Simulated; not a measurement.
# Molecular dynamics of Cu8Ag7O16, charge -1

Input:

```yaml
accuracy: low
crystal:
  lattice:
    - [-3.039, -5.263702, 0.0]
    - [4.5585, -2.631851, 0.0]
    - [0.0, 0.0, 12.395]
  atoms:
    - { symbol: Cu, position: [0.75, 0.5, 0.0] }
    - { symbol: Cu, position: [0.75, 0.5, 0.5] }
    - { symbol: Ag, position: [0.5, 0.3333333, 0.25] }
    - { symbol: Ag, position: [0.5, 0.6666667, 0.75] }
    - { symbol: O, position: [0.5, 0.3333333, 0.083333] }
    - { symbol: O, position: [0.5, 0.6666667, 0.583333] }
    - { symbol: O, position: [0.5, 0.3333333, 0.416667] }
    - { symbol: O, position: [0.5, 0.6666667, 0.916667] }
    - { symbol: Cu, position: [0.5, 0.0, 0.0] }
    - { symbol: Cu, position: [0.5, 0.0, 0.5] }
    - { symbol: Ag, position: [0.25, 0.1666667, 0.75] }
    - { symbol: O, position: [0.25, 0.8333333, 0.083333] }
    - { symbol: O, position: [0.25, 0.1666667, 0.583333] }
    - { symbol: O, position: [0.25, 0.8333333, 0.416667] }
    - { symbol: O, position: [0.25, 0.1666667, 0.916667] }
    - { symbol: Cu, position: [0.25, 0.5, 0.0] }
    - { symbol: Cu, position: [0.25, 0.5, 0.5] }
    - { symbol: Ag, position: [0.0, 0.3333333, 0.25] }
    - { symbol: Ag, position: [0.0, 0.6666667, 0.75] }
    - { symbol: O, position: [0.0, 0.3333333, 0.083333] }
    - { symbol: O, position: [0.0, 0.6666667, 0.583333] }
    - { symbol: O, position: [0.0, 0.3333333, 0.416667] }
    - { symbol: O, position: [0.0, 0.6666667, 0.916667] }
    - { symbol: Cu, position: [0.0, 0.0, 0.0] }
    - { symbol: Cu, position: [0.0, 0.0, 0.5] }
    - { symbol: Ag, position: [0.75, 0.8333333, 0.25] }
    - { symbol: Ag, position: [0.75, 0.1666667, 0.75] }
    - { symbol: O, position: [0.75, 0.8333333, 0.083333] }
    - { symbol: O, position: [0.75, 0.1666667, 0.583333] }
    - { symbol: O, position: [0.75, 0.8333333, 0.416667] }
    - { symbol: O, position: [0.75, 0.1666667, 0.916667] }
total_charge: -1
basis:
  ecutwfc: 420.0
kpoints:
  mp_grid: { grid: [2, 2, 1] }
hamiltonian:
  xc: lda
scf:
  occupations: { method: fermi_dirac, width: 0.05 }
  lower_state_search: "off"
md:
  timestep: 1
  n_steps: 160
  ensemble: nvt_nose_hoover
  temperature: 1200.0
  initial_velocities: maxwell_boltzmann
  seed: 274138
  nose_hoover: { tau: 50.0, chain_length: 3 }
```

Launched with:

```bash
$ dft run input.yaml --threads 4 --pin off --max-ram 10240MiB --backend cpu --events-out ev --progress --plain --runs-dir out
```

It starts from an unrelaxed structure (largest force component 1.54 eV/Å).

Output, in part (step lines):

```
md step     0: t =     0.00 fs  T =  1200.0 K  F+E_penalty+E_count = -113494.28360335 eV  E_kin = 4.653360 eV  conserved = -113489.63024339 eV  (17 SCF iters)
md step     1: t =     1.00 fs  T =  1196.7 K  F+E_penalty+E_count = -113494.27085769 eV  E_kin = 4.640653 eV  conserved = -113489.63020565 eV  (13 SCF iters)
md step     2: t =     2.00 fs  T =  1189.9 K  F+E_penalty+E_count = -113494.24438606 eV  E_kin = 4.614229 eV  conserved = -113489.63017144 eV  (13 SCF iters)
md step     3: t =     3.00 fs  T =  1179.7 K  F+E_penalty+E_count = -113494.20474543 eV  E_kin = 4.574668 eV  conserved = -113489.63013674 eV  (13 SCF iters)
md step     4: t =     4.00 fs  T =  1166.3 K  F+E_penalty+E_count = -113494.15254685 eV  E_kin = 4.522614 eV  conserved = -113489.63009847 eV  (13 SCF iters)
md step     5: t =     5.00 fs  T =  1149.8 K  F+E_penalty+E_count = -113494.08849375 eV  E_kin = 4.458814 eV  conserved = -113489.63005387 eV  (6 SCF iters)
md step     6: t =     6.00 fs  T =  1130.6 K  F+E_penalty+E_count = -113494.01341516 eV  E_kin = 4.384143 eV  conserved = -113489.63000079 eV  (5 SCF iters)
md step     7: t =     7.00 fs  T =  1108.8 K  F+E_penalty+E_count = -113493.92829107 eV  E_kin = 4.299632 eV  conserved = -113489.62993766 eV  (4 SCF iters)
[... lines left out ...]
```

The steps, from the saved trajectory:

```tsv
time (fs)	T (K)	potential energy less start (eV)	conserved less start (meV/atom)
0.0	1200	0.000	0.00
5.0	1150	0.195	0.01
10.0	1031	0.659	0.02
15.0	888	1.231	0.03
20.0	770	1.719	0.04
25.0	698	2.043	0.03
30.0	652	2.292	0.02
35.0	608	2.551	0.03
40.0	592	2.721	0.04
45.0	628	2.716	0.03
50.0	671	2.700	0.02
55.0	681	2.819	0.03
60.0	664	3.027	0.04
65.0	650	3.203	0.05
70.0	658	3.281	0.04
75.0	675	3.317	0.04
80.0	684	3.383	0.04
85.0	691	3.456	0.05
90.0	733	3.406	0.06
95.0	837	3.131	0.06
100.0	977	2.737	0.04
105.0	1084	2.489	0.02
110.0	1102	2.589	0.02
115.0	1023	3.057	0.04
120.0	892	3.706	0.07
125.0	794	4.218	0.09
130.0	783	4.391	0.08
135.0	825	4.374	0.05
140.0	849	4.441	0.06
145.0	879	4.490	0.09
150.0	963	4.343	0.06
155.0	1040	4.232	0.05
160.0	1062	4.331	0.07
```

The run went to its last step. The conserved energy stayed within 0.089 meV per atom of its start (net change 0.072 meV per atom), so the integration is sound. The mean temperature of the second half is 25 % below the set value. A run of 0.16 ps of so small a system gives no equilibrium averages. Limits of this set-up: coarse k mesh, low accuracy level, charged cell in a uniform background, uncorrected.

Mean squared displacements from the first frame to the last, about the centre of mass: Cu 0.08 Å², Ag 0.18 Å², O 0.15 Å².

Last frame:

```xyz
31
Lattice="-3.0390 -5.2637 0.0000 4.5585 -2.6319 0.0000 0.0000 0.0000 12.3950" Properties=species:S:1:pos:R:3
Cu 0.015 -5.364 -0.134
Cu 0.063 -5.367 6.134
Ag 0.148 -3.871 2.851
Ag 1.570 -4.619 9.112
O -0.242 -3.313 0.788
O 1.590 -4.630 7.049
O 0.215 -3.705 4.893
O 1.474 -4.428 11.311
Cu -1.409 -2.337 -0.289
Cu -1.317 -2.658 6.108
Ag -0.137 -1.149 9.564
O 2.789 -3.604 0.949
O 0.209 -1.473 7.517
O 3.116 -3.511 5.501
O 0.490 -1.560 11.719
Cu 1.389 -2.652 0.336
Cu 1.415 -2.778 6.165
Ag 1.475 -0.802 3.244
Ag 2.992 -1.538 9.190
O 1.390 -0.316 1.330
O 2.835 -1.770 7.088
O 1.593 -1.041 5.159
O 3.259 -2.017 11.236
Cu 0.082 0.136 0.075
Cu -0.076 0.042 6.553
Ag 1.173 -6.628 3.153
Ag -1.276 -4.288 9.225
O 1.017 -6.234 1.161
O -1.193 -4.381 7.135
O 1.382 -6.331 5.289
O -1.442 -4.060 11.370
```

Run time: 16 min on 4 threads of Intel(R) Xeon(R) Platinum 8259CL CPU @ 2.50GHz (Skylake/Cascade Lake), with other jobs on the host, peak memory 2 GiB.
